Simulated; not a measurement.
# TaN: single points about a listed cell

How do energy, forces, pressure and gap of TaN change under further strains and shifts, swapped elements, distortions that keep the symmetry? Each case is one self-consistent run.

Computed with an electronic-structure code (DFT PBEsol, scalar-relativistic, plane waves, PAW, unless a step's input says otherwise).

1 further run of the same task is left out (set aside as unsound or not needed).

## (1) The system as given

The structure is hexagonal, space group P6_3mc (No. 186). Conventional cell: a = 3.050 Å, b = 3.050 Å, c = 4.940 Å, α = 90.00°, β = 90.00°, γ = 120.00°. Around Ta (site symmetry 3m) lie 4 N at 1.85 to 1.90 Å. N (site symmetry 3m) is surrounded by 4 Ta at 1.85 to 1.90 Å.

Structure file:

```cif
data_structure
_symmetry_space_group_name_H-M 'P6_3mc'
_symmetry_Int_Tables_number 186
_cell_length_a 3.0500
_cell_length_b 3.0500
_cell_length_c 4.9400
_cell_angle_alpha 90.000
_cell_angle_beta 90.000
_cell_angle_gamma 120.000
_cell_volume 39.80
loop_
_atom_site_label
_atom_site_type_symbol
_atom_site_symmetry_multiplicity
_atom_site_Wyckoff_symbol
_atom_site_fract_x
_atom_site_fract_y
_atom_site_fract_z
_atom_site_occupancy
Ta1 Ta 2 b 0.33333 0.66667 0.00000 1
N1 N 2 b 0.33333 0.66667 0.38500 1
```

The structure comes from the Crystallography Open Database.

## (2) A distortion that keeps the symmetry

What differs from the listed cell: strain xx, yy, zz, yz, xz, xy = -1.0, -1.0, +5.0, +0.0, +0.0, +0.0 %; atoms moved by 0.10 Å root mean square, at most 0.10 Å.

input.yaml

```yaml
crystal:
  lattice:
    - [3.0203550799, 0.0, 0.0]
    - [-1.51017754, 2.6157042277, 0.0]
    - [0.0, 0.0, 5.1883832]
  atoms:
    - { symbol: Ta, position: [0.3333333333, 0.6666666667, -0.020242915] }
    - { symbol: Ta, position: [0.6666666667, 0.3333333333, 0.479757085] }
    - { symbol: "N", position: [0.3333333333, 0.6666666667, 0.405242915] }
    - { symbol: "N", position: [0.6666666667, 0.3333333333, 0.905242915] }
basis:
  ecutwfc: 420
kpoints:
  mp_grid: { grid: [15, 15, 8] }
hamiltonian:
  xc: pbesol
scf:
  occupations: { method: gaussian, width: 0.1 }
output:
  forces: true
  stress: true
  eigenvalues: true
  populations: true
```

Output, cut to the lines that bear on the results:

```text
Warning: RAYON_NUM_THREADS=1 ignored (pool sized by the plan → 1); use --threads N
[...]
Pseudopotentials: kind: paw
Pseudopotential: Ta, paw, valence charge 13, recommended cutoff 420 eV (normal), Ta.paw
Pseudopotential: N, paw, valence charge 5, recommended cutoff 420 eV (normal), N.paw
Functional definition: PBEsol
[...]
Crystal: 4 atoms, lattice volume = 40.990 Å³
Basis set: ecut = 420 eV, 761 PW (Γ), exchange–correlation on 48×48×72 points (8 copies of the dense FFT grid, shifted against one another)
Bands: 22, of which v1, the nominal top of the filled ones, is band 18 counted from 1 (17 counted from 0)
Symmetry: 12 space group operations
Space group: P63mc (ITA 186), of the structure as read, at distance tolerance 3.4e-5 Å
k-points: 135 of 1800 (time reversal used)
[...]
SCF iter   1: F=—  HF=-20367.067800 eV  |F-HF|=—  |Δ(HF+E_count)|=         —  Δρ=2.74e-2  dr2=2.63e-1  ethr=1.77e-3  ⟨swp⟩=5.3  Hψ=13812  notcnv=0
[...]
SCF iter   7: F=-20366.994771 eV  HF=-20366.994771 eV  |F-HF|=8.69e-10  |Δ(HF+E_count)|=   1.36e-9  Δρ=2.62e-6  dr2=2.61e-9  ethr=2.02e-10  ⟨swp⟩=2.1  Hψ=10343  notcnv=0
[...]
SCF converged after 7 iterations
Free energy (F): -20366.994771 eV
[...]
E sigma→0 (E₀):  -20366.991042 eV
Entropy (-TS):   -0.007459 eV (-1.865 meV/atom)
Fermi energy:    21.798322 eV
[...]
--- Forces (eV/Å), atoms counted from 1 ---
  atom   1  Ta    -0.00000000    -0.00000000     4.85767519
  atom   2  Ta    -0.00000000     0.00000000     4.85767519
  atom   3  N     -0.00000000    -0.00000000    -4.85769525
  atom   4  N      0.00000000     0.00000000    -4.85769525
[...]
--- Stress (GPa, compression-positive) ---
      179.449578      -0.000000      -0.000000
       -0.000000     179.449578       0.000000
        0.000000       0.000000      35.312351
  P = ⅓ Tr σ = 131.4038 GPa (1314.038 kbar)
--- Band table (eV; the first three rows and the last of 135) ---
  k-point 0: bands = ["-46.4652", "-46.4048", "-13.7912", "-13.2253", "-13.2253", "-13.1120", "-13.1120", "-12.8498", "2.7914", "3.7469", "12.7863", "12.7863", "13.2267", "13.2267", "13.9635", "14.1035", "20.7413", "21.7806", "21.7806", "24.5592", "24.5592", "24.7990"]
[...]
--- Löwdin populations: 4 sites ---
  site symbol       q [e]
     0     Ta     12.4145
     1     Ta     12.4145
     2      N      5.4805
     3      N      5.4805
  spilling = 0.005834 (of n_electrons = 36.000000)
```

Run time: 17 s. Hardware: 1 thread of an Arm CPU, shared host; peak memory 0.39 GiB.

Per atom:

| atom | Löwdin electrons |
| --- | --- |
| Ta1 | 12.41 |
| Ta2 | 12.41 |
| N3 | 5.48 |
| N4 | 5.48 |

The Löwdin counts miss 0.21 of the 36 electrons, which the atomic orbitals do not span, so they are no charges.

## (3) A distortion that keeps the symmetry

Against the listed cell: strain xx, yy, zz, yz, xz, xy = -0.9, -0.9, +8.1, +0.0, +0.0, +0.0 %; atoms moved by 0.06 Å root mean square, at most 0.06 Å.

input.yaml

```yaml
crystal:
  lattice:
    - [3.0236490811, 0.0, 0.0]
    - [-1.5118245406, 2.6185569164, 0.0]
    - [0.0, 0.0, 5.3419184]
  atoms:
    - { symbol: Ta, position: [0.3333333333, 0.6666666667, -0.012145749] }
    - { symbol: Ta, position: [0.6666666667, 0.3333333333, 0.487854251] }
    - { symbol: "N", position: [0.3333333333, 0.6666666667, 0.397145749] }
    - { symbol: "N", position: [0.6666666667, 0.3333333333, 0.897145749] }
basis:
  ecutwfc: 420
kpoints:
  mp_grid: { grid: [15, 15, 8] }
hamiltonian:
  xc: pbesol
scf:
  occupations: { method: gaussian, width: 0.1 }
output:
  forces: true
  stress: true
  eigenvalues: true
  populations: true
```

Output, cut to the lines that bear on the results:

```text
Warning: RAYON_NUM_THREADS=1 ignored (pool sized by the plan → 1); use --threads N
[...]
[... 4 set-up lines as earlier in the session ...]
[...]
Crystal: 4 atoms, lattice volume = 42.295 Å³
Basis set: ecut = 420 eV, 821 PW (Γ), exchange–correlation on 48×48×72 points (8 copies of the dense FFT grid, shifted against one another)
Bands: 22, of which v1, the nominal top of the filled ones, is band 18 counted from 1 (17 counted from 0)
[... 1 set-up line as earlier in the session ...]
Space group: P63mc (ITA 186), of the structure as read, at distance tolerance 3.5e-5 Å
k-points: 135 of 1800 (time reversal used)
[...]
SCF converged after 6 iterations
Free energy (F): -20368.275489 eV
[...]
E sigma→0 (E₀):  -20368.271729 eV
Entropy (-TS):   -0.007521 eV (-1.880 meV/atom)
Fermi energy:    21.097165 eV
[...]
--- Forces (eV/Å), atoms counted from 1 ---
  atom   1  Ta     0.00000000     0.00000000     5.70636300
  atom   2  Ta    -0.00000000     0.00000000     5.70636300
  atom   3  N      0.00000000     0.00000000    -5.70635698
  atom   4  N     -0.00000000     0.00000000    -5.70635698
[...]
--- Stress (GPa, compression-positive) ---
      143.297606       0.000000       0.000000
        0.000000     143.297606       0.000000
        0.000000       0.000000      37.713960
  P = ⅓ Tr σ = 108.1031 GPa (1081.031 kbar)
--- Band table (eV; the first three rows and the last of 135) ---
[... band rows left out ...]
[...]
--- Löwdin populations: 4 sites ---
  site symbol       q [e]
     0     Ta     12.3824
     1     Ta     12.3824
     2      N      5.5049
     3      N      5.5049
  spilling = 0.006261 (of n_electrons = 36.000000)
```

Run time: 15 s. Hardware: 1 thread of an Arm CPU, shared host; peak memory 0.39 GiB.

Per atom:

```
atom  Löwdin electrons
 Ta1             12.38
 Ta2             12.38
  N3              5.50
  N4              5.50
```

The Löwdin counts miss 0.23 of the 36 electrons, which the atomic orbitals do not span, so they are no charges.

## (4) One element swapped, cell strained: N → As, first probe

What differs from the listed cell: As takes all sites of N, and lengths are scaled by 1.120 as a first guess of the size; strain xx, yy, zz, yz, xz, xy = +3.5, +3.5, +2.0, +0.0, +0.0, +0.0 %; atoms moved by 0.10 Å root mean square, at most 0.10 Å.

input.yaml

```yaml
crystal:
  lattice:
    - [3.5352869412, 0.0, 0.0]
    - [-1.7676434707, 3.0616483008, 0.0]
    - [0.0, 0.0, 5.6430485832]
  atoms:
    - { symbol: Ta, position: [0.3333333333, 0.6666666667, -0.020242915] }
    - { symbol: Ta, position: [0.6666666667, 0.3333333333, 0.479757085] }
    - { symbol: As, position: [0.3333333333, 0.6666666667, 0.405242915] }
    - { symbol: As, position: [0.6666666667, 0.3333333333, 0.905242915] }
basis:
  ecutwfc: 420
kpoints:
  mp_grid: { grid: [6, 6, 4] }
hamiltonian:
  xc: pbesol
scf:
  occupations: { method: gaussian, width: 0.1 }
output:
  forces: true
  stress: true
  eigenvalues: true
```

Output, cut to the lines that bear on the results:

```text
Warning: RAYON_NUM_THREADS=1 ignored (pool sized by the plan → 1); use --threads N
[...]
[... 2 set-up lines as earlier in the session ...]
Pseudopotential: As, paw, valence charge 15, recommended cutoff 420 eV (normal), As.paw
[... 1 set-up line as earlier in the session ...]
[...]
Crystal: 4 atoms, lattice volume = 61.079 Å³
Basis set: ecut = 420 eV, 1165 PW (Γ), exchange–correlation on 48×48×80 points (8 copies of the dense FFT grid, shifted against one another)
Bands: 34, of which v1, the nominal top of the filled ones, is band 28 counted from 1 (27 counted from 0)
[... 1 set-up line as earlier in the session ...]
Space group: P63mc (ITA 186), of the structure as read, at distance tolerance 3.9e-5 Å
k-points: 21 of 144 (time reversal used)
[...]
SCF iter   1: F=—  HF=-29226.646341 eV  |F-HF|=—  |Δ(HF+E_count)|=         —  Δρ=9.43e-3  dr2=5.25e-2  ethr=1.77e-3  ⟨swp⟩=5.5  Hψ=2885  notcnv=0
[...]
SCF iter   7: F=-29226.630844 eV  HF=-29226.630844 eV  |F-HF|=3.27e-10  |Δ(HF+E_count)|=   8.08e-8  Δρ=7.61e-6  dr2=4.14e-8  ethr=1.79e-10  ⟨swp⟩=5.6  Hψ=3058  notcnv=0
[...]
SCF converged after 7 iterations
Free energy (F): -29226.630844 eV
[...]
E sigma→0 (E₀):  -29226.621456 eV
Entropy (-TS):   -0.018776 eV (-4.694 meV/atom)
Fermi energy:    19.581529 eV
[...]
--- Forces (eV/Å), atoms counted from 1 ---
  atom   1  Ta    -0.00000000     0.00000000     4.25833109
  atom   2  Ta    -0.00000000    -0.00000000     4.25833109
  atom   3  As     0.00000000     0.00000000    -4.25836656
  atom   4  As     0.00000000    -0.00000000    -4.25836656
[...]
--- Stress (GPa, compression-positive) ---
      167.675597       0.000000      -0.000000
        0.000000     167.675597      -0.000000
       -0.000000      -0.000000      31.570765
  P = ⅓ Tr σ = 122.3073 GPa (1223.073 kbar)
--- Band table (eV; the first three rows and the last of 21) ---
[...]
```

Wall time 4.1 s (1 thread of an Arm CPU, shared host); peak memory 0.31 GiB.

## (5) One element swapped, cell strained: N → As

input.yaml, as its differences from that of step 4:

```diff
@@ -13,3 +13,3 @@
 kpoints:
-  mp_grid: { grid: [6, 6, 4] }
+  mp_grid: { grid: [15, 15, 8] }
 hamiltonian:
```

Output, cut to the lines that bear on the results:

```text
Warning: RAYON_NUM_THREADS=1 ignored (pool sized by the plan → 1); use --threads N
[...]
[... 4 set-up lines as earlier in the session ...]
[...]
Crystal: 4 atoms, lattice volume = 61.079 Å³
Basis set: ecut = 420 eV, 1165 PW (Γ), exchange–correlation on 48×48×80 points (8 copies of the dense FFT grid, shifted against one another)
Bands: 34, of which v1, the nominal top of the filled ones, is band 28 counted from 1 (27 counted from 0)
[... 2 set-up lines as earlier in the session ...]
k-points: 135 of 1800 (time reversal used)
[...]
SCF iter   1: F=—  HF=-29226.767631 eV  |F-HF|=—  |Δ(HF+E_count)|=         —  Δρ=7.46e-3  dr2=3.07e-2  ethr=1.77e-3  ⟨swp⟩=5.6  Hψ=19099  notcnv=0
[...]
SCF iter   7: F=-29226.760082 eV  HF=-29226.760082 eV  |F-HF|=3.65e-9  |Δ(HF+E_count)|=   8.81e-9  Δρ=4.82e-6  dr2=1.87e-8  ethr=1.79e-10  ⟨swp⟩=8.2  Hψ=18758  notcnv=0
[...]
SCF converged after 7 iterations
Free energy (F): -29226.760082 eV
[...]
E sigma→0 (E₀):  -29226.754844 eV
Entropy (-TS):   -0.010476 eV (-2.619 meV/atom)
Fermi energy:    19.529673 eV
[...]
--- Forces (eV/Å), atoms counted from 1 ---
  atom   1  Ta    -0.00000000     0.00000000     4.28108233
  atom   2  Ta    -0.00000000    -0.00000000     4.28108233
  atom   3  As     0.00000000     0.00000000    -4.28108970
  atom   4  As     0.00000000    -0.00000000    -4.28108970
[...]
--- Stress (GPa, compression-positive) ---
      165.655577       0.000000      -0.000000
        0.000000     165.655577      -0.000000
       -0.000000      -0.000000      31.383244
  P = ⅓ Tr σ = 120.8981 GPa (1208.981 kbar)
--- Band table (eV; the first three rows and the last of 135) ---
[...]
```

Wall time 24 s (1 thread of an Arm CPU, shared host); peak memory 0.46 GiB.

## (6) Substitution of an element, cell strained: Ta → Hf, first probe

Against the listed cell: Hf takes all sites of Ta, and lengths are scaled by 1.012 as a first guess of the size; strain xx, yy, zz, yz, xz, xy = +4.8, +4.8, +4.8, +0.0, +0.0, +0.0 %.

input.yaml

```yaml
crystal:
  lattice:
    - [3.2366226842, 0.0, 0.0]
    - [-1.6183113422, 2.802997467, 0.0]
    - [0.0, 0.0, 5.2422656863]
  atoms:
    - { symbol: Hf, position: [0.3333333333, 0.6666666667, 0.0] }
    - { symbol: Hf, position: [0.6666666667, 0.3333333333, 0.5] }
    - { symbol: "N", position: [0.3333333333, 0.6666666667, 0.385] }
    - { symbol: "N", position: [0.6666666667, 0.3333333333, 0.885] }
basis:
  ecutwfc: 420
kpoints:
  mp_grid: { grid: [6, 6, 4] }
hamiltonian:
  xc: pbesol
scf:
  occupations: { method: gaussian, width: 0.1 }
output:
  forces: true
  stress: true
  eigenvalues: true
```

Output, cut to the lines that bear on the results:

```text
Warning: RAYON_NUM_THREADS=1 ignored (pool sized by the plan → 1); use --threads N
[...]
[... 1 set-up line as earlier in the session ...]
Pseudopotential: Hf, paw, valence charge 26, recommended cutoff 420 eV (normal), Hf.paw
[... 2 set-up lines as earlier in the session ...]
[...]
Crystal: 4 atoms, lattice volume = 47.559 Å³
Basis set: ecut = 420 eV, 941 PW (Γ), exchange–correlation on 48×48×72 points (8 copies of the dense FFT grid, shifted against one another)
Bands: 38, of which v1, the nominal top of the filled ones, is band 31 counted from 1 (30 counted from 0)
[... 1 set-up line as earlier in the session ...]
Space group: P63mc (ITA 186), of the structure as read, at distance tolerance 3.6e-5 Å
k-points: 21 of 144 (time reversal used)
[...]
SCF iter   1: F=—  HF=-31956.972651 eV  |F-HF|=—  |Δ(HF+E_count)|=         —  Δρ=2.20e-2  dr2=2.19e-1  ethr=1.77e-3  ⟨swp⟩=5.4  Hψ=2663  notcnv=0
[...]
SCF iter   8: F=-31956.920214 eV  HF=-31956.920214 eV  |F-HF|=2.65e-9  |Δ(HF+E_count)|=   4.70e-8  Δρ=3.03e-6  dr2=3.45e-9  ethr=5.62e-11  ⟨swp⟩=5.2  Hψ=3011  notcnv=0
[...]
SCF converged after 8 iterations
Free energy (F): -31956.920214 eV
[...]
E sigma→0 (E₀):  -31956.913589 eV
Entropy (-TS):   -0.013252 eV (-3.313 meV/atom)
Fermi energy:    22.891224 eV
[...]
--- Forces (eV/Å), atoms counted from 1 ---
  atom   1  Hf     0.00000000    -0.00000000     1.07430768
  atom   2  Hf    -0.00000000     0.00000000     1.07430768
  atom   3  N      0.00000000    -0.00000000    -1.07429724
  atom   4  N     -0.00000000     0.00000000    -1.07429724
[...]
--- Stress (GPa, compression-positive) ---
       61.323211       0.000000      -0.000000
        0.000000      61.323211       0.000000
        0.000000       0.000000      42.826756
  P = ⅓ Tr σ = 55.1577 GPa (551.577 kbar)
--- Band table (eV; the first three rows and the last of 21) ---
[...]
```

Run time: 4.3 s. Hardware: 1 thread of an Arm CPU, shared host; peak memory 0.3 GiB.

## (7) Substitution of an element, cell strained: Ta → Hf

input.yaml, as its differences from that of step 6:

```diff
@@ -13,3 +13,3 @@
 kpoints:
-  mp_grid: { grid: [6, 6, 4] }
+  mp_grid: { grid: [15, 15, 8] }
 hamiltonian:
```

Output, cut to the lines that bear on the results:

```text
Warning: RAYON_NUM_THREADS=1 ignored (pool sized by the plan → 1); use --threads N
[...]
[... 4 set-up lines as earlier in the session ...]
[...]
Crystal: 4 atoms, lattice volume = 47.559 Å³
Basis set: ecut = 420 eV, 941 PW (Γ), exchange–correlation on 48×48×72 points (8 copies of the dense FFT grid, shifted against one another)
Bands: 38, of which v1, the nominal top of the filled ones, is band 31 counted from 1 (30 counted from 0)
[... 2 set-up lines as earlier in the session ...]
k-points: 135 of 1800 (time reversal used)
[...]
SCF iter   1: F=—  HF=-31956.965972 eV  |F-HF|=—  |Δ(HF+E_count)|=         —  Δρ=2.10e-2  dr2=2.01e-1  ethr=1.77e-3  ⟨swp⟩=5.3  Hψ=17165  notcnv=0
[...]
SCF iter   8: F=-31956.917480 eV  HF=-31956.917480 eV  |F-HF|=7.46e-9  |Δ(HF+E_count)|=   2.50e-7  Δρ=4.13e-6  dr2=7.59e-9  ethr=1.13e-10  ⟨swp⟩=6.0  Hψ=22361  notcnv=0
[...]
SCF converged after 8 iterations
Free energy (F): -31956.917480 eV
[...]
E sigma→0 (E₀):  -31956.913573 eV
Entropy (-TS):   -0.007815 eV (-1.954 meV/atom)
Fermi energy:    22.800693 eV
[...]
--- Forces (eV/Å), atoms counted from 1 ---
  atom   1  Hf     0.00000000    -0.00000000     0.80851610
  atom   2  Hf    -0.00000000     0.00000000     0.80851610
  atom   3  N      0.00000000    -0.00000000    -0.80855502
  atom   4  N     -0.00000000     0.00000000    -0.80855502
[...]
--- Stress (GPa, compression-positive) ---
       61.131091       0.000000       0.000000
        0.000000      61.131091       0.000000
        0.000000       0.000000      44.987502
  P = ⅓ Tr σ = 55.7499 GPa (557.499 kbar)
--- Band table (eV; the first three rows and the last of 135) ---
[...]
```

Wall time 28 s (1 thread of an Arm CPU, shared host); peak memory 0.43 GiB.

## (8) Summary of results

```
step                                                case  energy (meV/atom)  pressure (GPa)  largest force (eV/Å)  gap on the mesh (eV)
   2                a distortion that keeps the symmetry               +0.0           131.4                  4.86                  0.00
   3                a distortion that keeps the symmetry             -320.2           108.1                  5.71                  0.00
   5          one element swapped, cell strained: N → As                n/a           120.9                  4.28                  0.00
   7  substitution of an element, cell strained: Ta → Hf                n/a            55.7                  0.81                  0.00
```

Energies are counted from step 2, with the smearing taken to zero. Other atoms or functionals have another zero of energy (n/a). A gap of 0.00 means none on the mesh at this level.

Among the distorted cells of the listed formula and level the largest force, 5.71 eV/Å, comes in step 3, shared by 4 atoms. The distorted cells of the listed formula and level show no gap on the mesh. Spin-orbit coupling is left out for Hf, Ta.
